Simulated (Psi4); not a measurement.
# TPSS/def2-SVPD run of CH2Br2 (dibromomethane)

What is the vertical electron affinity of CH2Br2 (dibromomethane) at TPSS/def2-SVPD? 

The calculation is run with Psi4 1.11.

3 further runs of the same task are left out: 2 that didn't finish, 1 set aside as unsound or not needed. Runs told in other sessions of the task aren't counted.

**Measured values to compare with.**

From NIST CCCBDB, for the gas: dipole moment 1.43 D.

How close the calculation comes is told below.

## (1) Starting point

The species is CH2Br2 (5 atoms), meant as a singlet with charge 0. SMILES: `BrCBr`. The shape is that of a PBE0-D4/def2-TZVP optimisation.

Bond lengths: Br1–C2 1.922 Å, C2–Br3 1.922 Å, C2–H4 1.084 Å, C2–H5 1.084 Å. Angles: Br1–C2–Br3 113.8°, Br1–C2–H4 107.8°, Br1–C2–H5 107.8°, Br3–C2–H4 107.8°, Br3–C2–H5 107.8°, H4–C2–H5 112.1°.

## (2) Energy and forces at TPSS/def2-SVPD

The input, run.py:

```python
import psi4

psi4.set_memory('2200 MB')
psi4.set_num_threads(1)
psi4.set_output_file('psi4.out', False)

mol = psi4.geometry("""
Br    -0.582370    -0.873340     1.500320
C     -0.105050     0.124070    -0.071970
Br     1.613500    -0.344140    -0.794330
H     -0.075830     1.173320     0.198040
H     -0.850250    -0.079900    -0.832070
symmetry c1
""")

psi4.set_options({
    'basis': 'def2-SVPD',
    'puream': True,
    'e_convergence': 1e-09,
    'd_convergence': 1e-08,
    'scf_type': 'pk',
    'dft_radial_points': 99,
    'dft_spherical_points': 590,
})

e_tot, wfn = psi4.gradient("tpss", return_wfn=True)
psi4.oeprop(wfn, "MAYER_INDICES", "MULLIKEN_CHARGES", "WIBERG_LOWDIN_INDICES")
print('gradient / Eh bohr^-1')
print(e_tot.np.round(6))
print(f'energy = {wfn.energy():.10f} Eh')
for k, v in sorted(psi4.core.scalar_variables().items()):
    print(f'{k:45s} {v:18.10f}')
```

Launch:

```
$ python run.py
```

psi4.out:

```text
[...]
  Running in c1 symmetry.
[...]
  Nuclear repulsion =  353.005280586444883
[...]
  Multiplicity = 1
[...]
  Nalpha       = 39
  Nbeta        = 39
[...]
    Number of basis functions: 118
[...]
   @RKS iter   1: -5186.15756926774975   -2.24526e+00   1.69452e-02 ADIIS/DIIS
[...]
   @RKS iter  11: -5186.80223054781254    4.54747e-12   3.38102e-09 DIIS
[...]
    Orbital Energies [Eh]
    ---------------------
    Doubly Occupied:
       1A   -481.681850     2A   -481.681833     3A    -61.933026
       4A    -61.933011     5A    -55.784636     6A    -55.784621
       7A    -55.780266     8A    -55.780258     9A    -55.780096
      10A    -55.780086    11A    -10.115285    12A     -8.490314
      13A     -8.490299    14A     -6.340113    15A     -6.340104
      16A     -6.325593    17A     -6.325584    18A     -6.325006
      19A     -6.324997    20A     -2.505777    21A     -2.505755
      22A     -2.502211    23A     -2.502189    24A     -2.501768
      25A     -2.501758    26A     -2.490911    27A     -2.490908
      28A     -2.490902    29A     -2.490899    30A     -0.801021
      31A     -0.728848    32A     -0.611603    33A     -0.453108
      34A     -0.409212    35A     -0.392414    36A     -0.280547
[...]
  @RKS Final Energy: -5186.80223054781254
   => Energetics <=
    Nuclear Repulsion Energy =            353.0052805864448828
    One-Electron Energy =               -7918.9837753427900680
    Two-Electron Energy =                2567.7676971528071590
    DFT Exchange-Correlation Energy =    -188.5914329442746293
    Empirical Dispersion Energy =           0.0000000000000000
    VV10 Nonlocal Energy =                  0.0000000000000000
    Total Energy =                      -5186.8022305478125418
[...]
 Multipole Moments:
 ------------------------------------------------------------------------------------
     Multipole            Electronic (a.u.)      Nuclear  (a.u.)        Total (a.u.)
 ------------------------------------------------------------------------------------
 L = 1.  Multiply by 2.5417464519 to convert [e a0] to [Debye]
 Dipole X            :          2.3223372           -2.6558432           -0.3335060
 Dipole Y            :         -2.7419379            3.1358289            0.3938911
 Dipole Z            :          1.5899237           -1.8184034           -0.2284796
 Magnitude           :                                                    0.5644283
[...]
  -Total Gradient:
     Atom            X                  Y                   Z
    ------   -----------------  -----------------  -----------------
       1        0.003084145480     0.004875184231    -0.008249352637
       2        0.000619916804    -0.000715720614     0.000401216295
       3       -0.008911865811     0.001991188685     0.004277426420
       4       -0.000142666104    -0.007536731070    -0.001871654256
       5        0.005363034722     0.001371227752     0.005450985378
[...]
  Mulliken Charges: (a.u.)
   Center  Symbol    Alpha    Beta     Spin     Total
       1    BR    17.55040 17.55040  0.00000 -0.10081
       2     C     3.05225  3.05225  0.00000 -0.10450
       3    BR    17.55039 17.55039  0.00000 -0.10077
       4     H     0.42348  0.42348  0.00000  0.15304
       5     H     0.42348  0.42348  0.00000  0.15303
   Total alpha = 39.00000, Total beta = 39.00000, Total charge = -0.00000
  Mayer Bond Indices:
[...]
```

Standard output:

```text
gradient / Eh bohr^-1
[[ 0.003084  0.004875 -0.008249]
 [ 0.00062  -0.000716  0.000401]
 [-0.008912  0.001991  0.004277]
 [-0.000143 -0.007537 -0.001872]
 [ 0.005363  0.001371  0.005451]]
energy = -5186.8022305478 Eh
CURRENT ENERGY                                  -5186.8022305478
CURRENT REFERENCE ENERGY                        -5186.8022305478
DD SOLVATION ENERGY                                 0.0000000000
DFT FUNCTIONAL TOTAL ENERGY                     -5186.8022305478
DFT TOTAL ENERGY                                -5186.8022305478
DFT VV10 ENERGY                                     0.0000000000
DFT XC ENERGY                                    -188.5914329443
GRID ELECTRONS ALPHA                               39.0000001551
GRID ELECTRONS BETA                                39.0000001551
GRID ELECTRONS TOTAL                               78.0000003101
NUCLEAR REPULSION ENERGY                          353.0052805864
ONE-ELECTRON ENERGY                             -7918.9837753428
PCM POLARIZATION ENERGY                             0.0000000000
PE ENERGY                                           0.0000000000
SCF ITERATION ENERGY                            -5186.8022305478
SCF ITERATIONS                                     11.0000000000
SCF TOTAL ENERGY                                -5186.8022305478
TWO-ELECTRON ENERGY                              2567.7676971528
XC GRID RADIAL POINTS                              99.0000000000
XC GRID SPHERICAL POINTS                          590.0000000000
XC GRID TOTAL POINTS                           279709.0000000000
```

It took 30 s on 1 thread of Intel Xeon 6975P-C (Granite Rapids), shared host; peak memory 0.7 GiB.

## (3) The doublet anion at the same level

The input, job.in:

```
memory 2200 mb

molecule {
  -1 2
  Br    -1.10051980    -1.65037341     2.83519390
  C     -0.19851573     0.23445832    -0.13600359
  Br     3.04907310    -0.65033035    -1.50106615
  H     -0.14329793     2.21725346     0.37424136
  H     -1.60673964    -0.15098912    -1.57238442
  units bohr
  symmetry c1
}

set globals {
  reference            uks
  puream               true
  e_convergence        1e-09
  d_convergence        1e-08
  scf_type             pk
  dft_radial_points    99
  dft_spherical_points 590
  maxiter              100
}

e, wfn = gradient('tpss/def2-SVPD', return_wfn=True)
oeprop(wfn, 'QUADRUPOLE', 'LOWDIN_CHARGES', 'WIBERG_LOWDIN_INDICES', title='TPSS')
```

Launch:

```
$ psi4 -n 1 job.in job.out
```

job.out:

```text
[...]
  Running in c1 symmetry.
[...]
  Nuclear repulsion =  353.005280983519356
[...]
  Multiplicity = 2
[...]
  Nalpha       = 40
  Nbeta        = 39
[...]
    Number of basis functions: 118
[...]
   @UKS iter   1: -5185.89569441276035   -1.98339e+00   1.78765e-02 ADIIS/DIIS
[...]
   @UKS iter  15: -5186.78587814858747   -3.63798e-12   2.57964e-09 DIIS
[...]
   @S^2 Observed:                7.520243206E-01
[...]
    Orbital Energies [Eh]
    ---------------------
    Alpha Occupied:
       1A   -481.484709     2A   -481.484686     3A    -61.735337
       4A    -61.735315     5A    -55.586397     6A    -55.586377
       7A    -55.582932     8A    -55.582915     9A    -55.582875
      10A    -55.582857    11A     -9.884731    12A     -8.292761
      13A     -8.292740    14A     -6.140376    15A     -6.140358
      16A     -6.129015    17A     -6.128998    18A     -6.128799
      19A     -6.128781    20A     -2.306682    21A     -2.306656
      22A     -2.303757    23A     -2.303730    24A     -2.303595
      25A     -2.303577    26A     -2.295102    27A     -2.295101
      28A     -2.295084    29A     -2.295083    30A     -0.602800
      31A     -0.533941    32A     -0.418812    33A     -0.259213
      34A     -0.215583    35A     -0.196328    36A     -0.094884
[...]
  @UKS Final Energy: -5186.78587814858747
   => Energetics <=
    Nuclear Repulsion Energy =            353.0052809835193557
    One-Electron Energy =               -7934.3299245101989072
    Two-Electron Energy =                2583.3479024775406288
    DFT Exchange-Correlation Energy =    -188.8091370994492024
    Empirical Dispersion Energy =           0.0000000000000000
    VV10 Nonlocal Energy =                  0.0000000000000000
    Total Energy =                      -5186.7858781485874715
  UHF NO Occupations:
  HONO-2 :   38  A 1.9998292
  HONO-1 :   39  A 1.9993432
[...]
  -Total Gradient:
     Atom            X                  Y                   Z
    ------   -----------------  -----------------  -----------------
       1        0.022191289757     0.027990886628    -0.050736429182
       2        0.020118867469    -0.023749016585     0.013764580095
       3       -0.054045708042     0.009618003563     0.028929652088
       4        0.001577084681    -0.013890200039    -0.001689880951
       5        0.010171109343     0.000015382401     0.009740754408
[...]
 Multipole Moments:
 ------------------------------------------------------------------------------------
     Multipole            Electronic (a.u.)      Nuclear  (a.u.)        Total (a.u.)
 ------------------------------------------------------------------------------------
 L = 1.  Multiply by 2.5417464519 to convert [e a0] to [Debye]
 Dipole X            :          2.3326705           -2.6558432           -0.3231727
 Dipole Y            :         -2.7539598            3.1358289            0.3818692
 Dipole Z            :          1.5967796           -1.8184034           -0.2216237
 Magnitude           :                                                    0.5471579
 L = 2.  Multiply by 1.3450342976 to convert [e a0^2] to [Debye ang]
 Quadrupole XX       :       -363.5301903          316.1107872          -47.4194031
 Quadrupole XY       :        -59.5596132           58.1713469           -1.3882663
[...]
```

It took 52 s on 1 thread of Intel Xeon 6975P-C (Granite Rapids), shared host; peak memory 0.7 GiB.

## (4) Outcome

Level: TPSS/def2-SVPD.

| quantity | value |
| --- | --- |
| singlet CH2Br2: total energy | -5186.80223 Eh |
| singlet CH2Br2: dipole moment | 1.43 D |
| singlet CH2Br2: HOMO energy | -7.08 eV |
| singlet CH2Br2: LUMO energy | -1.99 eV |
| singlet CH2Br2: HOMO–LUMO gap | 5.10 eV |
| singlet CH2Br2: largest force on an atom | 0.519 eV/Å |
| doublet anion: total energy | -5186.78588 Eh |
| doublet anion: HOMO energy (highest over α and β) | 2.59 eV |
| doublet anion: LUMO energy (lowest over α and β) | 3.23 eV |
| doublet anion: ⟨S²⟩ | 0.752 |
| doublet anion: largest force on an atom | 3.191 eV/Å |
| vertical electron affinity (to the doublet anion) | -0.445 eV |

In words: The anion lies 0.44 eV (42.9 kJ/mol) above the neutral: the electron isn't bound at this level, and such a value depends on the basis. The largest force (singlet CH2Br2) is 0.52 eV/Å: the shape isn't a stationary point for this species at this level. At TPSS/def2-SVPD: The measured dipole moment is 1.43 D (NIST CCCBDB); the computed value is within 0.01 D. The HOMO (doublet anion) lies at positive energy, 2.59 eV, from the functional's self-interaction, a short basis or an electron that isn't bound; only total energies against the neutral tell.
